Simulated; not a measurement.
# MnF3: densities and their differences

For MnF3 at its listed geometry, this session asks how the density differs from that of free atoms, which states sit where, how compression changes the bonding charge, how the density follows a moved atom and how the functional moves the density.

Computed with an electronic-structure code (DFT PBE+U, scalar-relativistic, plane waves, PAW, unless a step's input says otherwise).

## Step 1: The structure to begin with

Symmetry: C2/c, No. 15, monoclinic system. Conventional cell: a = 8.904 Å, b = 5.037 Å, c = 5.493 Å, α = 90.00°, β = 125.40°, γ = 90.00°. Mn (site symmetry -1) is surrounded by 6 F at 1.79 to 2.09 Å. Around F (site symmetry 1) lie 2 Mn at 1.79 to 2.09 Å. Around F (site symmetry 2) lie 2 Mn at 1.91 Å.

Cell or atoms stand a little off a more symmetric structure (R-3c at a tolerance of 0.3 Å), so results at this geometry aren't those of that ideal crystal.

Coordinates:

```
Mn F
1.0
     0.00000   -5.03700    0.00000
    -4.45200   -2.51850    0.00000
    -1.26971   -2.51850   -4.47754
Mn F
2 6
Direct
  0.00000 0.00000 0.50000
  0.50000 0.50000 0.00000
  0.84000 0.62400 0.76800
  0.23200 0.87600 0.73200
  0.16000 0.37600 0.23200
  0.76800 0.12400 0.26800
  0.63300 0.25000 0.75000
  0.36700 0.75000 0.25000
```

The structure comes from the Crystallography Open Database.

## Step 2: The base run

The input, input.yaml:

```yaml
crystal:
  lattice:
    - [0.0, -5.037, 0.0]
    - [-4.452, -2.5185, 0.0]
    - [-1.2697115178, -2.5185, -4.4775418357]
  atoms:
    - { symbol: Mn, position: [0.0, 0.0, 0.5], spin: 4.0 }
    - { symbol: Mn, position: [0.5, 0.5, 0.0], spin: 4.0 }
    - { symbol: F, position: [0.84, 0.624, 0.768] }
    - { symbol: F, position: [0.232, 0.876, 0.732] }
    - { symbol: F, position: [0.16, 0.376, 0.232] }
    - { symbol: F, position: [0.768, 0.124, 0.268] }
    - { symbol: F, position: [0.633, 0.25, 0.75] }
    - { symbol: F, position: [0.367, 0.75, 0.25] }
magnetization:
  spin_polarized: true
basis:
  ecutwfc: 420
  fft_grid_basis: typed
kpoints:
  mp_grid: { grid: [6, 6, 6] }
hamiltonian:
  xc: pbe
  hubbard: { sites: [{ species: Mn, l: d, u_eff: 3.9 }] }
  pseudopotentials: { kind: paw }
scf:
  occupations: { method: gaussian, width: 0.05 }
output:
  forces: true
  stress: true
  eigenvalues: true
  bader: true
  write_density: true
  volumetric_format: npy
  populations: true
  elf: true
```

Command:

```console
$ dft run input.yaml --threads 2 --pin off --max-ram 4096MiB --backend cpu --events-out ev --progress --plain --runs-dir out
```

The program printed (excerpt; [...] marks lines left out):

```text
Warning: RAYON_NUM_THREADS=2 ignored (pool sized by the plan → 2); use --threads N
Mn: projections on atomic orbitals take those of the free atom [Ne] 3s2 3p6 3d5 4s2, of charge +0.00 (hamiltonian.pseudopotentials.projection_atoms); the dataset's partial waves leave at most 9.0e-7 of an orbital's norm unspanned inside its sphere
F: projections on atomic orbitals take those of the free atom [He] 2s2 2p5, of charge +0.00 (hamiltonian.pseudopotentials.projection_atoms); the dataset's partial waves leave at most 1.6e-8 of an orbital's norm unspanned inside its sphere
[...]
Pseudopotentials: kind: paw
Pseudopotential: Mn, paw, valence charge 15, recommended cutoff 420 eV (normal), Mn.paw
[...]
  site symbol       q [e]    m [muB]
     0     Mn     13.3081     3.8219
     1     Mn     13.3081     3.8219
     2      F      7.5247     0.0535
     3      F      7.5247     0.0535
     4      F      7.5247     0.0535
     5      F      7.5247     0.0535
     6      F      7.5306     0.0376
     7      F      7.5306     0.0376
  spilling = 0.003111 (of n_electrons = 72.000000)
--- Bader charges: 8 sites ---
  site symbol  charge [e]  shift [e]    m [muB]
     0     Mn      2.0355     0.0073     3.7866
     1     Mn      2.0355     0.0074     3.7866
     2      F     -0.6781     0.0026     0.0776
     3      F     -0.6781     0.0026     0.0776
     4      F     -0.6781     0.0026     0.0776
     5      F     -0.6781     0.0026     0.0776
     6      F     -0.6794     0.0022     0.0583
     7      F     -0.6794     0.0022     0.0583
  estimated error of the sums over rays = 2.1e-4 e
```

Wall time 1.9 min (2 threads of Arm Neoverse N1, shared host); peak memory 0.85 GiB.

## Step 3: Density, ELF and deformation density

Axes a, b and c in the maps are those of this run's conventional cell (a, b, c = 8.904, 5.037, 5.493 Å).

Density in a lattice plane of the grid's cell (edges 8.90 and 5.04 Å, at 0.250 of the third edge), which holds F.

Ten even steps from ' ' (0.00 e/Å³) to '@' (11.32 e/Å³):
```
      ..**##..        ==%%==        ..##**..    
        ....          ==@@==          ....      
                      ......                    
                                                
              ....              ....            
..          ::%%##..          ..##%%::          
%%==        ..##**..          ..**##..        ==
@@==          ....              ....          ==
....                                          ..
                                                
        ....                          ....      
      ..##%%::          ..          ::%%##..    
```
Columns run along the first of these edges and rows up along the second, over one cell in 24 and 12 even steps from the bottom left corner. Atoms in the plane (fractional): F at (0.30, 0.46), F at (0.80, 0.96), F at (0.20, 0.96), F at (0.70, 0.46), F at (0.00, 0.37), F at (0.50, 0.87).

ELF in the same plane.

Ten even steps from '0' (0.00) to '9' (0.83):
```
017988950189798105988971
004899610189698101699840
000232000049994000023200
000000132103530123100000
541003899720002799830014
995006978960006987960059
798105988971017988950189
698101699840004899610189
994000023200000232000049
530123100000000000132103
002799830014541003899720
006987960059995006978960
```
Columns run along the first of these edges and rows up along the second, over one cell in 24 and 12 even steps from the bottom left corner. Atoms in the plane (fractional): F at (0.30, 0.46), F at (0.80, 0.96), F at (0.20, 0.96), F at (0.70, 0.46), F at (0.00, 0.37), F at (0.50, 0.87).

Both are smooth fields of the valence electrons: close to the nuclei they are not physical.

Spin density (up less down) in a lattice plane of the grid's cell (edges 8.90 and 5.04 Å, at 0.250 of the third edge), which holds F.

Ten even steps from ' ' (-0.02 e/Å³) to '@' (0.11 e/Å³):
```
......--**==--::::::....%%....::::::--==**--....
..........  ..==++--..  ++  ..--++==..  ........
............::++##++::......::++##++::..........
............::--==--::......::--==--::..........
..............    ..............    ............
::..........==@@++::..........::++@@==..........
%%....::::::--==**--..........--**==--::::::....
++  ..--++==..  ..................  ..==++--..  
....::++##++::......................::++##++::..
....::--==--::......................::--==--::..
........    ..........................    ......
......::++@@==..........::..........==@@++::....
```
Columns run along the first of these edges and rows up along the second, over one cell in 24 and 12 even steps from the bottom left corner. Atoms in the plane (fractional): F at (0.30, 0.46), F at (0.80, 0.96), F at (0.20, 0.96), F at (0.70, 0.46), F at (0.00, 0.37), F at (0.50, 0.87).

Maxima of ELF outside the ion cores: 0.84 in the shell around F, 0.6 Å from F; 0.84 beside F, off the lines to its neighbours, 0.6 Å from F.

The reference for the deformation density is the superposition of neutral spherical atoms (taken from a run stopped after its first cycle, not shown).

Deformation density: the crystal less neutral atoms. These are valence pseudo-densities (PAW): inside the atomic spheres they are not the true ones.

Deformation density in a lattice plane of the grid's cell (edges 5.04 and 5.11 Å, at 0.250 of the third edge), which holds F.

Values in 10⁻³ e/Å³, 12 rows by 12 columns:
```
-14.63 -29.82  16.67  79.08  43.58   2.98  -9.70  -9.37  -5.72   2.32  16.09  10.17
-19.41 -22.68  32.71 131.92  20.60  92.93  14.67  -3.99  -6.07  -4.76  -4.69  -8.80
-16.94 -22.44   3.44  97.35  89.28 388.26  70.19   4.18  -5.03  -6.30  -6.16  -8.04
 -8.65 -19.10 -22.32  32.47 111.55  39.73  89.60  14.22  -4.48  -6.09  -5.02  -5.01
 14.96  11.36 -13.48 -29.42  19.37  75.41  41.19   1.09 -10.01  -9.04  -6.32   2.05
 52.86 110.58  74.14  -1.89 -49.37 -40.59 -22.14 -24.42 -20.59 -16.20 -11.17   4.17
 45.45 219.99 181.91 120.69  -6.66 -61.37 -56.80 -33.62 -21.68 -20.19 -19.71  -7.03
  6.69   4.67  82.56 145.12  58.81 -40.18 -46.55   1.12  28.27   9.78 -16.49 -25.69
-32.47  32.01 124.84 120.67  50.64 -19.20 -32.47  32.01 124.84 120.67  50.64 -19.20
-41.54 -43.08   2.62  29   7.17 -17.18 -28.01  10.56   4.10  91.73 137.23  59.50
 -9.81 -61.50 -55.73 -33.26 -21.84 -21.14 -19.77  -6.93  42.05 207.72 202.80 114.71
 -1.89 -49.37 -40.59 -22.14 -24.42 -20.59 -16.20 -11.17   4.17  52.86 110.58  74.14
```
Columns run along the first of these edges and rows up along the second, over one cell in 12 and 12 even steps from the bottom left corner. Atoms in the plane (fractional): F at (0.16, 0.38), F at (0.77, 0.12), F at (0.37, 0.75).

> What does the deformation density say about the bonding?

F–Mn (1.79 Å): Δρ is +0.04 e/Å³ at the midpoint.
F–Mn (1.91 Å): Δρ is +0.02 e/Å³ at the midpoint, with little build-up between the atoms.
F–Mn (2.09 Å): Δρ is about zero at the midpoint: little charge gathers at the midpoint.
Outside the cores the largest gain is 0.21 e/Å³, at the edge of the F core regions, and the largest loss 0.08 e/Å³, at the edge of the Mn core regions.
The rearranged charge, half the integral of |Δρ|, is about 0.22 e an atom.
Bader charges: Mn +2.04 and F −0.68 e.

## Step 4: Densities by energy window

The windows are set from the levels of the base run, in eV from its Fermi level.

The input, input.yaml:

```yaml
crystal:
  lattice:
    - [0.0, -5.037, 0.0]
    - [-4.452, -2.5185, 0.0]
    - [-1.2697115178, -2.5185, -4.4775418357]
  atoms:
    - { symbol: Mn, position: [0.0, 0.0, 0.5], spin: 3.23 }
    - { symbol: Mn, position: [0.5, 0.5, 0.0], spin: 3.23 }
    - { symbol: F, position: [0.84, 0.624, 0.768], spin: 0.03 }
    - { symbol: F, position: [0.232, 0.876, 0.732], spin: 0.03 }
    - { symbol: F, position: [0.16, 0.376, 0.232], spin: 0.03 }
    - { symbol: F, position: [0.768, 0.124, 0.268], spin: 0.03 }
    - { symbol: F, position: [0.633, 0.25, 0.75], spin: 0.02 }
    - { symbol: F, position: [0.367, 0.75, 0.25], spin: 0.02 }
magnetization:
  spin_polarized: true
basis:
  ecutwfc: 420
  fft_grid_basis: typed
kpoints:
  mp_grid: { grid: [6, 6, 6] }
hamiltonian:
  xc: pbe
  hubbard: { sites: [{ species: Mn, l: d, u_eff: 3.9 }] }
  pseudopotentials: { kind: paw }
scf:
  occupations: { method: gaussian, width: 0.05 }
  n_extra_bands: 13
output:
  forces: true
  stress: false
  eigenvalues: true
  bader: false
  write_density: false
  volumetric_format: npy
  populations: true
  band_densities:
    - { e_range: [-1.14, -0.53] }
    - { e_range: [0.53, 1.14] }
    - { e_range: [-7.55, -5.2] }
    - { e_range: [-5.2, -2.87] }
    - { e_range: [0.51, 2.46] }
    - { e_range: [-7.56, -0.51] }
    - { e_range: [-23.26, -22.13] }
  dos:
    e_range: [-30, 8]
    de: 0.02
    method: { smearing: { sigma: 0.03, scheme: gaussian } }
    projected: { site_lists: { F: [F], Mn: [Mn] } }
checkpoint:
  read: start.run
  write: ck
  compress: false
  write_wavefunctions: false
  write_every: 100000
```

Command:

```console
$ dft run input.yaml --threads 2 --pin off --max-ram 4096MiB --backend cpu --events-out ev --progress --plain --runs-dir out
```

The program printed (excerpt; [...] marks lines left out):

```text
Warning: checkpoint.read: spin seed differs: saved 040a3221f045…, current 90c6cdac9df0…; the loaded state replaces the seed-built initial guess (but the starting_ns of a DFT+U solve that opens without the state's occupation matrices), so the run may converge into the producing seed's [...]
Warning: RAYON_NUM_THREADS=2 ignored (pool sized by the plan → 2); use --threads N
[...]
  window                                       electrons  max residual (eV)  cut levels
  e_range: [-1.14, -0.53]            0.800926 + 0.000000             4.5e-6           0
  e_range: [0.53, 1.14]              0.430556 + 0.000000             4.0e-4           0
  e_range: [-7.55, -5.2]             9.791667 + 3.689815             2.9e-6           0
  e_range: [-5.2, -2.87]            8.111111 + 10.939815             4.7e-6           0
  e_range: [0.51, 2.46]              2.000000 + 0.000000             4.8e-4           0
  e_range: [-7.56, -0.51]          26.000000 + 18.000000             4.7e-6           0
  e_range: [-23.26, -22.13]          6.000000 + 6.000000             3.7e-6           0
```

Wall time 35 s (2 threads of Arm Neoverse N1, shared host); peak memory 0.82 GiB.

```
window (eV from the valence-band maximum)                                        what it holds  electrons a cell         main Löwdin character
                        −22.7 to −21.6 eV  a separate group of bands (semicore or deep states)             12.00                   F 2s (95 %)
                           −7.0 to 0.0 eV                         the whole upper valence band             44.00  F 2p (75 %) and Mn 3d (20 %)
                          −7.0 to −4.7 eV            the lower third of the upper valence band             13.48  F 2p (60 %) and Mn 3d (35 %)
                          −4.7 to −2.3 eV           the middle third of the upper valence band             19.05  F 2p (85 %) and Mn 3d (10 %)
                           −0.6 to 0.0 eV                          the top of the valence band              0.80  F 2p (50 %) and Mn 3d (45 %)
                          +1.1 to +3.0 eV                            a separate group of bands              2.00  Mn 3d (60 %) and F 2p (40 %)
                          +1.1 to +1.7 eV                    the bottom of the conduction band              0.43  Mn 3d (65 %) and F 2p (30 %)
```

Density of the top of the valence band, scaled to one electron a cell, in a lattice plane of the grid's cell (edges 5.04 and 5.11 Å, at 0.250 of the third edge), which holds F.

Ten even steps from '0' (-0.42 × 10⁻³ per Å³) to '9' (279 × 10⁻³ per Å³):
```
000000000000000000000000
000000000000000000000000
000000022100000000000000
000000024310000000000000
000000013410000000000000
000000002431000000000000
000000000121000000000000
000000000000000000000000
000000000000000000000000
000000000000000000000000
001210000000000000000000
001331000000000000000000
003783000000000000000000
001487200000000000000000
000012100000000012100000
000000000000000038830000
000000000000000016961000
000000000000000001232000
000000000000000000012100
000000000000000000000000
```
Columns run along the first of these edges and rows up along the second, over one cell in 24 and 20 even steps from the bottom left corner. Atoms in the plane (fractional): F at (0.16, 0.38), F at (0.77, 0.12), F at (0.37, 0.75).

Projected on a minimal set of atomic orbitals (Löwdin), they are F 2p (50 %) and Mn 3d (45 %). In space (atomic cells sized by Bader volumes) the density divides as F about 50 % and Mn about 50 %. Its net spin polarisation is +100 % (up less down). The states are tightly held on the atoms.

(Part 1 of 3 ends here.)
